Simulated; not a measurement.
# CH5O3Sc: a spread of methods and bases

Aim: run CH5O3Sc under a spread of inputs, and see what each costs and gives.

Program: an electronic-structure code, Gaussian basis. Level of theory: the settings change from run to run. These are calculated values, not measurements.

## Step 1: The molecule

The structure was relaxed beforehand with PBE0-D4 in a triple-zeta def2 set.

SMILES `C[O][Sc]([OH])[OH]`, 10 atoms, charge 0, spin multiplicity 1.

Atoms are counted from 1 here; the program's logs count them from 0.

Bond lengths: C1–O2 1.383 Å, C1–H6 1.097 Å, C1–H7 1.098 Å, C1–H8 1.097 Å, O2–Sc3 1.865 Å, Sc3–O4 1.873 Å, Sc3–O5 1.873 Å, O4–H9 0.951 Å, O5–H10 0.951 Å. Angles: O2–C1–H6 111.1°, O2–C1–H7 111.4°, O2–C1–H8 111.1°, H6–C1–H7 107.8°, H6–C1–H8 107.5°, H7–C1–H8 107.8°, C1–O2–Sc3 177.6°, O2–Sc3–O4 119.6°, O2–Sc3–O5 119.3°, O4–Sc3–O5 121.1°, Sc3–O4–H9 176.3°, Sc3–O5–H10 177.4°.

## Step 2: SPW92/STO-3G

Set apart from the defaults: density fitting with def2-universal-jkfit, the search for lower states set to off.

Input file in.yaml:

```yaml
crystal:
  periodic: [false, false, false]
  atoms:
    - {symbol: C, position_ang: [-0.244766, -1.753348, -1.135573]}
    - {symbol: O, position_ang: [-0.111335, -0.610032, -0.368827]}
    - {symbol: Sc, position_ang: [0.129819, 0.952724, 0.620838]}
    - {symbol: O, position_ang: [-1.044867, 1.348204, 2.024742]}
    - {symbol: O, position_ang: [1.545244, 2.100991, 0.191058]}
    - {symbol: H, position_ang: [-0.109641, -2.655532, -0.525529]}
    - {symbol: H, position_ang: [0.496816, -1.781573, -1.944318]}
    - {symbol: H, position_ang: [-1.241347, -1.808936, -1.591789]}
    - {symbol: H, position_ang: [-1.671538, 1.497079, 2.725030]}
    - {symbol: H, position_ang: [2.251614, 2.710424, 0.004377]}
basis:
  gaussian: {orbitals: STO-3G, fitting: {mean_field: def2-universal-jkfit}}
hamiltonian: {xc: {name: SPW92}}
scf: {lower_state_search: off}
output: {forces: true}
```

Run with:

```console
$ dft run in.yaml --threads 4 --pin off --events-out ev --progress --plain --max-ram 10444MiB
```

Standard output:

```text
Functional definition: SPW92
  name "SPW92"
  cite "Dirac, Proc. Camb. Phil. Soc. 26, 376 (1930) doi:10.1017/S0305004100016108"
  cite "Slater, Phys. Rev. 81, 385 (1951) doi:10.1103/PhysRev.81.385"
  cite "Perdew & Wang, Phys. Rev. B 45, 13244 (1992) doi:10.1103/PhysRevB.45.13244"
  exchange = slater_x
  correlation = pw_c
these checks for a lower state are left out or cut short: stability, starts, cluster_reference, orbital_swaps, neighbouring_geometries, increment
660 factors; integrals over basis functions are off by at most 1.1e-2 eV
mean field evaluation 1: about -27547.5877 eV, gradient 1.3e1 eV
mean field evaluation 2: about -27547.5811 eV, gradient 1.5e1 eV
mean field evaluation 4: about -27548.2114 eV, gradient 1.1e0 eV
mean field evaluation 8: about -27548.2149 eV, gradient 9.1e-3 eV
mean field -27548.21489094 eV, -1012.3782243914 hartree, gradient 6.8e-6 eV, S^2 0.000000; 0 other end points of the search recorded, 0 dependent functions left out
the calculation of the forces begins
reference -27548.21493177 eV, -1012.3782258919 hartree; 28, 28 occupied and 15, 15 virtual orbitals, 660 factors
Total energy: -27548.21493177 eV, -1012.3782258919 hartree
Atom 0 at    -0.244766    -1.753348    -1.135573 Å, force    -0.156782    -1.107277    -0.709396 eV/Å
Atom 1 at    -0.111335    -0.610032    -0.368827 Å, force     0.240558     1.768945     1.154585 eV/Å
Atom 2 at     0.129819     0.952724     0.620838 Å, force     0.111987     0.728323     0.463742 eV/Å
Atom 3 at    -1.044867     1.348204     2.024742 Å, force     2.727912    -0.759465    -3.136647 eV/Å
Atom 4 at     1.545244     2.100991     0.191058 Å, force    -3.167575    -2.656549     0.894398 eV/Å
Atom 5 at    -0.109641    -2.655532    -0.525529 Å, force     0.077556    -0.563176     0.307911 eV/Å
Atom 6 at     0.496816    -1.781573    -1.944318 Å, force     0.414493    -0.082932    -0.508098 eV/Å
Atom 7 at    -1.241347    -1.808936    -1.591789 Å, force    -0.569458    -0.081986    -0.303612 eV/Å
Atom 8 at    -1.671538     1.497079     2.725030 Å, force    -2.226193     0.577436     2.526142 eV/Å
Atom 9 at     2.251614     2.710424     0.004377 Å, force     2.547502     2.176680    -0.689027 eV/Å
Dipole moment:     0.004733     0.053229     0.037676 e Å
Checks for a lower state left out: stability, starts, cluster_reference, orbital_swaps, neighbouring_geometries, increment
```

Wall time 0.35 s (4 threads of Arm Neoverse V1, shared host).

Largest force 4.230 eV/Å, dipole 0.31 D.

## Step 3: MP2/def2-TZVPP

This run has a grid of angular degree 47.

in.yaml: that of step 2 with these lines changed.

```diff
@@ -14,5 +14,4 @@
 basis:
-  gaussian: {orbitals: STO-3G, fitting: {mean_field: def2-universal-jkfit}}
-hamiltonian: {xc: {name: SPW92}}
-scf: {lower_state_search: off}
-output: {forces: true}
+  gaussian: {orbitals: def2-TZVPP, final_grid: {core_spheres: 20, valence_spheres: 16, degree: 47}}
+hamiltonian: {xc: {name: HF}}
+correlation: {method: mp2}
```

Same command.

Standard output:

```text
Functional definition: HF
  name "HF"
  cite "Fock, Z. Phys. 61, 126 (1930) doi:10.1007/BF01340294"
  parent pbe
  exchange = exact_x
  correlation = 0
1620 factors; integrals over basis functions are off by at most 9.8e-4 eV
mean field evaluation 1: about -27894.7731 eV, gradient 7.2e1 eV
mean field evaluation 2: about -27894.9370 eV, gradient 7.2e1 eV
mean field evaluation 4: about -27903.7236 eV, gradient 3.2e0 eV
mean field evaluation 8: about -27903.7973 eV, gradient 2.8e-1 eV
mean field -27903.79757724 eV, -1025.4456470902 hartree, gradient 2.1e-6 eV, S^2 0.000000; 0 other end points of the search recorded, 0 dependent functions left out
9 core orbitals not correlated: weight in the atoms' cores, before any rotation towards them, 1.000 or more for the frozen orbitals, at most 0.000 for the correlated occupied ones
reference -27903.79757724 eV, -1025.4456470902 hartree; 19, 19 occupied and 230, 230 virtual orbitals, 1620 factors
second order -32.69785985 eV of doubles, -0.00000000 eV of singles
Total energy: -27936.49543709 eV, -1026.6472712762 hartree
```

Run time: 3.4 s. Hardware: 4 threads of Arm Neoverse V1, shared host; peak memory 0.64 GiB.

## Step 4: LC-wPBE/6-31G

This run has charge +1, multiplicity 2, restricted open-shell orbitals, atoms shaken by 0.15 Å.

Input file in.yaml:

```yaml
crystal:
  periodic: [false, false, false]
  atoms:
    - {symbol: C, position_ang: [-0.083424, -1.565368, -1.144169]}
    - {symbol: O, position_ang: [-0.354509, -0.676474, -0.369044]}
    - {symbol: Sc, position_ang: [0.106667, 0.774929, 0.315465]}
    - {symbol: O, position_ang: [-0.895877, 1.164870, 1.985744]}
    - {symbol: O, position_ang: [1.427290, 2.156220, 0.486844]}
    - {symbol: H, position_ang: [-0.122750, -2.893936, -0.548703]}
    - {symbol: H, position_ang: [0.719054, -1.879791, -1.841514]}
    - {symbol: H, position_ang: [-1.558092, -1.660981, -1.625179]}
    - {symbol: H, position_ang: [-1.809780, 1.444929, 2.999659]}
    - {symbol: H, position_ang: [2.196014, 2.561717, 0.048509]}
basis:
  gaussian: {orbitals: 6-31G}
total_charge: 1
magnetization: {spin_polarized: false, initial_magnetization: 1}
hamiltonian: {xc: {name: LC-wPBE}}
output: {forces: true}
```

Same command.

Standard output:

```text
Functional definition: LC-wPBE
  name "LC-wPBE"
  cite "Vydrov & Scuseria, J. Chem. Phys. 125, 234109 (2006) doi:10.1063/1.2409292"
  cite "Heyd & Scuseria, J. Chem. Phys. 120, 7274 (2004) doi:10.1063/1.1668634"
  cite "Ernzerhof & Perdew, J. Chem. Phys. 109, 3313 (1998) doi:10.1063/1.476928"
  cite "Perdew, Burke & Ernzerhof, Phys. Rev. Lett. 77, 3865 (1996) doi:10.1103/PhysRevLett.77.3865"
  parent pbe
  parameter omega = 0.4/bohr
  exchange = pbe_x_sr(omega) + exact_x_lr(omega)
  correlation = pbe_c
913 factors; integrals over basis functions are off by at most 3.3e-4 eV
362 factors; integrals over basis functions are off by at most 3.5e-5 eV
mean field evaluation 1: about -27908.1128 eV, gradient 1.2e2 eV
mean field evaluation 2: about -27908.0876 eV, gradient 1.2e2 eV
mean field evaluation 4: about -27926.7944 eV, gradient 5.8e1 eV
mean field evaluation 8: about -27932.5366 eV, gradient 2.8e1 eV
mean field evaluation 16: about -27934.3095 eV, gradient 5.3e-1 eV
mean field evaluation 32: about -27807.5656 eV, gradient 8.5e1 eV
mean field evaluation 64: about -27934.6437 eV, gradient 4.4e0 eV
mean field evaluation 96: about -27934.3826 eV, gradient 1.4e0 eV
mean field -27934.75694162 eV, -1026.5833827463 hartree, gradient 6.9e-6 eV, S^2 0.750000; 10 other end points of the search recorded, 0 dependent functions left out
the calculation of the forces begins
reference -27934.75694164 eV, -1026.5833827468 hartree; 28, 27 occupied and 47, 48 virtual orbitals, 913 factors
Total energy: -27934.75694164 eV, -1026.5833827468 hartree
Atom 0 at    -0.083424    -1.565368    -1.144169 Å, force    -5.578678   -15.767400    -6.621536 eV/Å
Atom 1 at    -0.354509    -0.676474    -0.369044 Å, force    -0.109754     3.687679     4.333639 eV/Å
Atom 2 at     0.106667     0.774929     0.315465 Å, force     3.028231     7.797957     3.017606 eV/Å
Atom 3 at    -0.895877     1.164870     1.985744 Å, force    -4.860960     1.235687     5.467604 eV/Å
Atom 4 at     1.427290     2.156220     0.486844 Å, force    -0.559745    -1.444740    -1.298864 eV/Å
Atom 5 at    -0.122750    -2.893936    -0.548703 Å, force     0.045156     4.031084    -1.311488 eV/Å
Atom 6 at     0.719054    -1.879791    -1.841514 Å, force    -0.156842     2.048901     0.114429 eV/Å
Atom 7 at    -1.558092    -1.660981    -1.625179 Å, force     4.524084    -0.715652    -0.222490 eV/Å
Atom 8 at    -1.809780     1.444929     2.999659 Å, force     3.838218    -1.048281    -4.077675 eV/Å
Atom 9 at     2.196014     2.561717     0.048509 Å, force    -0.169710     0.174765     0.598774 eV/Å
Dipole moment:    -0.483348     0.323820     0.521885 e Å
```

It took 9 s on 4 threads of Arm Neoverse V1, shared host.

Largest force 17.988 eV/Å.

## Step 5: SVWN5/cc-pVTZ

Options: finite nuclei.

Input file in.yaml:

```yaml
crystal:
  periodic: [false, false, false]
  atoms:
    - {symbol: C, position_ang: [-0.244766, -1.753348, -1.135573]}
    - {symbol: O, position_ang: [-0.111335, -0.610032, -0.368827]}
    - {symbol: Sc, position_ang: [0.129819, 0.952724, 0.620838]}
    - {symbol: O, position_ang: [-1.044867, 1.348204, 2.024742]}
    - {symbol: O, position_ang: [1.545244, 2.100991, 0.191058]}
    - {symbol: H, position_ang: [-0.109641, -2.655532, -0.525529]}
    - {symbol: H, position_ang: [0.496816, -1.781573, -1.944318]}
    - {symbol: H, position_ang: [-1.241347, -1.808936, -1.591789]}
    - {symbol: H, position_ang: [-1.671538, 1.497079, 2.725030]}
    - {symbol: H, position_ang: [2.251614, 2.710424, 0.004377]}
basis:
  gaussian: {orbitals: cc-pVTZ, nuclear_model: gaussian}
hamiltonian: {xc: {name: SVWN5}}
```

The command is unchanged.

Standard output:

```text
Functional definition: SVWN5
  name "SVWN5"
  cite "Dirac, Proc. Camb. Phil. Soc. 26, 376 (1930) doi:10.1017/S0305004100016108"
  cite "Slater, Phys. Rev. 81, 385 (1951) doi:10.1103/PhysRev.81.385"
  cite "Vosko, Wilk & Nusair, Can. J. Phys. 58, 1200 (1980) doi:10.1139/p80-159"
  exchange = slater_x
  correlation = vwn5_c
1412 factors; their error is unknown
mean field evaluation 1: about -27838.4990 eV, gradient 1.2e2 eV
mean field evaluation 2: about -27487.5923 eV, gradient 4.4e2 eV
mean field evaluation 4: about -27858.8631 eV, gradient 3.6e1 eV
mean field evaluation 8: about -27861.5514 eV, gradient 3.6e-1 eV
mean field evaluation 16: about -27861.5209 eV, gradient 2.0e-4 eV
mean field -27861.52093143 eV, -1023.8920090129 hartree, gradient 4.4e-5 eV, S^2 0.000000; 0 other end points of the search recorded, 0 dependent functions left out
reference -27861.52100083 eV, -1023.8920115631 hartree; 28, 28 occupied and 230, 230 virtual orbitals, 1412 factors
Total energy: -27861.52100083 eV, -1023.8920115631 hartree
```

Wall time 1.4 s (4 threads of Arm Neoverse V1, shared host).

## Step 6: RPBE/x2c-TZVPPall

This run has a grid of angular degree 11, high accuracy.

in.yaml: that of step 5 with these lines changed.

```diff
@@ -14,3 +14,4 @@
 basis:
-  gaussian: {orbitals: cc-pVTZ, nuclear_model: gaussian}
-hamiltonian: {xc: {name: SVWN5}}
+  gaussian: {orbitals: x2c-TZVPPall, final_grid: {core_spheres: 5, valence_spheres: 4, degree: 11}}
+hamiltonian: {xc: {name: RPBE}}
+accuracy: high
```

Same command.

Standard output:

```text
Functional definition: RPBE
  name "RPBE"
  cite "Hammer, Hansen & Nørskov, Phys. Rev. B 59, 7413 (1999) doi:10.1103/PhysRevB.59.7413"
  cite "Perdew, Burke & Ernzerhof, Phys. Rev. Lett. 77, 3865 (1996) doi:10.1103/PhysRevLett.77.3865"
  parameter kappa = 0.804
  parameter beta = 0.06672455060314922
  exchange = rpbe_x(kappa = kappa, mu = beta*pi^2/3)
  correlation = pbe_c(beta = beta)
4415 factors; integrals over basis functions are off by at most 9.0e-8 eV
mean field evaluation 1: about -28044.4209 eV, gradient 1.2e2 eV
mean field evaluation 2: about -27677.8307 eV, gradient 4.4e2 eV
mean field evaluation 4: about -28065.2238 eV, gradient 3.7e1 eV
mean field evaluation 8: about -28068.1241 eV, gradient 2.9e-1 eV
mean field evaluation 16: about -28068.1542 eV, gradient 2.8e-3 eV
mean field -28068.15420989 eV, -1031.4856419352 hartree, gradient 7.2e-8 eV, S^2 0.000000; 0 other end points of the search recorded, 0 dependent functions left out
reference -28068.15421861 eV, -1031.4856422557 hartree; 28, 28 occupied and 230, 230 virtual orbitals, 4415 factors
Total energy: -28068.15421861 eV, -1031.4856422557 hartree
Relativity: scalar
```

Run time: 10 s. Hardware: 4 threads of Arm Neoverse V1, shared host; peak memory 1.5 GiB.

(Continued in part 2 of 2.)
